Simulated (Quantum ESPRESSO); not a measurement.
Crystal: Si.

```
Si
1.0
    -2.37137    2.37137    1.32927
     2.37137   -2.37137    1.32927
     2.37137    2.37137   -1.32927
Si
2
Direct
  0.50000 0.50000 0.00000
  0.25000 0.75000 0.50000
```

This isn't the form of Si at room conditions, which is diamond.

```yaml
Program: Quantum ESPRESSO 7.5
Task: relaxation of cell and atoms
Functional: PBE
Dispersion: D3M(BJ)
Potentials_or_basis: PseudoDojo 0.4.1 SR PBE standard
Cutoff: 490 eV
Density_cutoff: 1959 eV
k_mesh: 11 × 11 × 11
Occupations: fermi-dirac, width 0.05 eV
Spin: no spin polarisation
```

At the start: pressure -6.9 GPa; volume 14.95 Å³/atom.

Where does the relaxation end?

Over 16 steps the energy falls by 24.9 meV/atom and the volume is 14.06 Å³/atom (-5.9 %); space group I4_1/amd (No. 141, to 0.05 Å).

Step by step:
```tsv
step	energy change (eV)	largest force (eV/Å)	pressure (GPa)	volume (Å³)
1	0.0000	0.0000	-6.92	29.90
2	-0.0161	0.0000	-5.46	29.49
3	-0.0405	0.0000	0.68	28.04
4	-0.0413	0.0000	0.20	28.13
5	-0.0433	0.0000	-0.47	28.25
6	-0.0471	0.0000	-0.58	28.27
7	-0.0205	0.0000	1.09	28.17
8	-0.0374	0.0000	-0.05	28.15
9	-0.0427	0.0000	-0.33	28.23
10	-0.0457	0.0000	-0.15	28.18
11	-0.0017	0.0000	0.98	28.33
12	-0.0478	0.0000	0.32	28.06
13	-0.0464	0.0000	-0.16	28.18
14	-0.0494	0.0000	0.03	28.13
15	-0.0492	0.0000	0.05	28.11
16	-0.0497	0.0000	0.01	28.13
```

Final structure:
```
Si
1.0
    -2.35766    2.35766    1.26504
     2.35766   -2.35766    1.26504
     2.35766    2.35766   -1.26504
Si
2
Direct
  0.50000 0.50000 0.00000
  0.25000 0.75000 0.50000
```

Caveat: pairwise dispersion overbinds metals, which lowers pressure and volume.

Time and hardware: the Quantum ESPRESSO run behind this (2 atoms in its input) took 3 min on one thread of Arm Neoverse V2. The host was shared with other jobs.
